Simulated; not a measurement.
## Molecular dynamics of Na$_{3}$Ti$_{4}$S$_{8}$

input.yaml

```yaml
crystal:
  lattice:
    - [-3.62853, -6.284798, 0.0]
    - [5.442795, -3.142399, 0.0]
    - [0.0, 0.0, 6.855233]
  atoms:
    - { symbol: Ti, position: [0.75, 0.5, 0.0] }
    - { symbol: S, position: [0.5, 0.6666667, 0.7889425] }
    - { symbol: S, position: [0.5, 0.3333333, 0.2110575] }
    - { symbol: Na, position: [0.5, 0.0, 0.5] }
    - { symbol: Ti, position: [0.5, 0.0, 0.0] }
    - { symbol: S, position: [0.25, 0.1666667, 0.7889425] }
    - { symbol: S, position: [0.25, 0.8333333, 0.2110575] }
    - { symbol: Na, position: [0.25, 0.5, 0.5] }
    - { symbol: Ti, position: [0.25, 0.5, 0.0] }
    - { symbol: S, position: [0.0, 0.6666667, 0.7889425] }
    - { symbol: S, position: [0.0, 0.3333333, 0.2110575] }
    - { symbol: Na, position: [0.0, 0.0, 0.5] }
    - { symbol: Ti, position: [0.0, 0.0, 0.0] }
    - { symbol: S, position: [0.75, 0.1666667, 0.7889425] }
    - { symbol: S, position: [0.75, 0.8333333, 0.2110575] }
basis:
  ecutwfc: 420.0
kpoints:
  mp_grid: { grid: [2, 2, 2] }
hamiltonian:
  xc: lda
scf:
  occupations: { method: fermi_dirac, width: 0.05 }
  lower_state_search: "off"
md:
  timestep: 2
  n_steps: 50
  ensemble: npt_langevin
  temperature: 500.0
  initial_velocities: maxwell_boltzmann
  seed: 533646
  friction: 0.01
  pressure: 1.0
  fix_cell: []
```

Launched with:

```bash
$ dft run input.yaml --threads 1 --pin off --max-ram 3072MiB --backend cpu --events-out ev --progress --plain --runs-dir out
```

It starts from an unrelaxed structure (largest force component 0.97 eV/Å).

Output, in part (one step line in 2):

```
md step     0: t =     0.00 fs  T =   466.7 K  F+E_penalty+E_count = -21177.45833422 eV  E_kin = 0.904820 eV  conserved = -21174.84957341 eV  P_inst = -9.7576 GPa  V = 312.6614 Å³  selection 1  (10 SCF iters)
md step     2: t =     4.00 fs  T =   411.4 K  F+E_penalty+E_count = -21177.45973735 eV  E_kin = 0.797604 eV  conserved = -21174.84941270 eV  P_inst = -9.7987 GPa  V = 312.0805 Å³  selection 1  (8 SCF iters)
md step     4: t =     8.00 fs  T =   374.4 K  F+E_penalty+E_count = -21177.56897426 eV  E_kin = 0.725955 eV  conserved = -21174.84987581 eV  P_inst = -9.3800 GPa  V = 310.0262 Å³  selection 1  (8 SCF iters)
md step     6: t =    12.00 fs  T =   431.5 K  F+E_penalty+E_count = -21177.76089089 eV  E_kin = 0.836674 eV  conserved = -21174.85078674 eV  P_inst = -8.4270 GPa  V = 306.3260 Å³  selection 1  (6 SCF iters)
md step     8: t =    16.00 fs  T =   413.7 K  F+E_penalty+E_count = -21177.95160815 eV  E_kin = 0.802178 eV  conserved = -21174.85164710 eV  P_inst = -7.1070 GPa  V = 301.6954 Å³  selection 1  (6 SCF iters)
md step    10: t =    20.00 fs  T =   413.0 K  F+E_penalty+E_count = -21178.09830642 eV  E_kin = 0.800862 eV  conserved = -21174.85314493 eV  P_inst = -5.2812 GPa  V = 296.2625 Å³  selection 1  (9 SCF iters)
md step    12: t =    24.00 fs  T =   346.1 K  F+E_penalty+E_count = -21178.13996627 eV  E_kin = 0.671045 eV  conserved = -21174.85304700 eV  P_inst = -3.0770 GPa  V = 290.3312 Å³  selection 1  (6 SCF iters)
md step    14: t =    28.00 fs  T =   252.3 K  F+E_penalty+E_count = -21178.06965585 eV  E_kin = 0.489152 eV  conserved = -21174.85182321 eV  P_inst = -0.7453 GPa  V = 284.5558 Å³  selection 2  (11 SCF iters)
md step    16: t =    32.00 fs  T =   191.9 K  F+E_penalty+E_count = -21177.97687019 eV  E_kin = 0.372141 eV  conserved = -21174.85046236 eV  P_inst = 1.4444 GPa  V = 279.2010 Å³  selection 2  (7 SCF iters)
md step    18: t =    36.00 fs  T =   211.1 K  F+E_penalty+E_count = -21177.92176607 eV  E_kin = 0.409238 eV  conserved = -21174.84983197 eV  P_inst = 3.2795 GPa  V = 274.5350 Å³  selection 2  (7 SCF iters)
md step    20: t =    40.00 fs  T =   265.9 K  F+E_penalty+E_count = -21177.94460534 eV  E_kin = 0.515586 eV  conserved = -21174.84969930 eV  P_inst = 4.7408 GPa  V = 270.2198 Å³  selection 2  (9 SCF iters)
md step    22: t =    44.00 fs  T =   375.9 K  F+E_penalty+E_count = -21178.04383913 eV  E_kin = 0.728899 eV  conserved = -21174.84992512 eV  P_inst = 5.7171 GPa  V = 266.4547 Å³  selection 2  (6 SCF iters)
md step    24: t =    48.00 fs  T =   485.9 K  F+E_penalty+E_count = -21178.16958898 eV  E_kin = 0.942142 eV  conserved = -21174.85075308 eV  P_inst = 6.2713 GPa  V = 263.1545 Å³  selection 2  (7 SCF iters)
md step    26: t =    52.00 fs  T =   591.0 K  F+E_penalty+E_count = -21178.26621844 eV  E_kin = 1.145972 eV  conserved = -21174.85134862 eV  P_inst = 6.5431 GPa  V = 260.2374 Å³  selection 2  (6 SCF iters)
md step    28: t =    56.00 fs  T =   717.5 K  F+E_penalty+E_count = -21178.32949259 eV  E_kin = 1.391224 eV  conserved = -21174.85188863 eV  P_inst = 6.3647 GPa  V = 257.9584 Å³  selection 3  (8 SCF iters)
md step    30: t =    60.00 fs  T =   685.1 K  F+E_penalty+E_count = -21178.30227830 eV  E_kin = 1.328246 eV  conserved = -21174.85170470 eV  P_inst = 5.9520 GPa  V = 256.2024 Å³  selection 3  (8 SCF iters)
md step    32: t =    64.00 fs  T =   581.7 K  F+E_penalty+E_count = -21178.17805894 eV  E_kin = 1.127854 eV  conserved = -21174.85099045 eV  P_inst = 5.4483 GPa  V = 254.7189 Å³  selection 3  (6 SCF iters)
md step    34: t =    68.00 fs  T =   466.7 K  F+E_penalty+E_count = -21177.99656059 eV  E_kin = 0.904919 eV  conserved = -21174.84997132 eV  P_inst = 5.0875 GPa  V = 253.3972 Å³  selection 3  (6 SCF iters)
md step    36: t =    72.00 fs  T =   331.9 K  F+E_penalty+E_count = -21177.80122894 eV  E_kin = 0.643499 eV  conserved = -21174.84908774 eV  P_inst = 4.8485 GPa  V = 252.3429 Å³  selection 3  (6 SCF iters)
md step    38: t =    76.00 fs  T =   328.7 K  F+E_penalty+E_count = -21177.63265958 eV  E_kin = 0.637402 eV  conserved = -21174.84917995 eV  P_inst = 4.6444 GPa  V = 251.6480 Å³  selection 3  (6 SCF iters)
md step    40: t =    80.00 fs  T =   314.7 K  F+E_penalty+E_count = -21177.54368281 eV  E_kin = 0.610210 eV  conserved = -21174.84901560 eV  P_inst = 4.3152 GPa  V = 251.3198 Å³  selection 3  (9 SCF iters)
md step    42: t =    84.00 fs  T =   333.1 K  F+E_penalty+E_count = -21177.51262835 eV  E_kin = 0.645810 eV  conserved = -21174.84904492 eV  P_inst = 3.9084 GPa  V = 251.3750 Å³  selection 3  (6 SCF iters)
md step    44: t =    88.00 fs  T =   372.0 K  F+E_penalty+E_count = -21177.52374205 eV  E_kin = 0.721314 eV  conserved = -21174.84928152 eV  P_inst = 3.4489 GPa  V = 252.0286 Å³  selection 3  (6 SCF iters)
md step    46: t =    92.00 fs  T =   426.7 K  F+E_penalty+E_count = -21177.57697046 eV  E_kin = 0.827368 eV  conserved = -21174.84935915 eV  P_inst = 3.0917 GPa  V = 253.0531 Å³  selection 3  (6 SCF iters)
md step    48: t =    96.00 fs  T =   517.2 K  F+E_penalty+E_count = -21177.66553632 eV  E_kin = 1.002733 eV  conserved = -21174.84991585 eV  P_inst = 3.0174 GPa  V = 254.1307 Å³  selection 3  (6 SCF iters)
md step    50: t =   100.00 fs  T =   563.9 K  F+E_penalty+E_count = -21177.77981488 eV  E_kin = 1.093383 eV  conserved = -21174.84993499 eV  P_inst = 3.1415 GPa  V = 255.2691 Å³  selection 3  (8 SCF iters)
```

All steps were run. The conserved energy stayed within 0.24 meV per atom of its start (net change -0.024 meV per atom), so the integration is sound. A run of 0.1 ps of so small a system gives no equilibrium averages. Limits of this set-up: coarse k mesh, odd electron count without spin. The cell's volume went from 313 to 255 Å³.

Mean squared displacements from the first frame to the last, about the centre of mass, the cell's change included: Ti 0.15 Å², S 0.10 Å², Na 0.07 Å².

Last frame:

```xyz
15
Lattice="-3.1354 -5.7431 0.0255 4.7629 -2.9061 -0.0595 -0.0682 0.0116 7.0011" Properties=species:S:1:pos:R:3
Ti 0.021 -5.739 -0.150
S 1.462 -4.863 5.449
S -0.119 -4.011 1.515
Na -1.827 -2.985 3.367
Ti -1.528 -2.894 0.027
S -0.177 -1.923 5.381
S 3.037 -3.819 1.477
Na 1.388 -3.005 3.498
Ti 1.398 -2.774 0.081
S 3.046 -1.888 5.478
S 1.565 -0.905 1.590
Na -0.215 0.031 3.545
Ti -0.079 -0.112 -0.003
S -1.617 -4.664 5.495
S 1.496 -6.755 1.440
```

The run took 6.6 min on 1 CPU thread of a shared host.
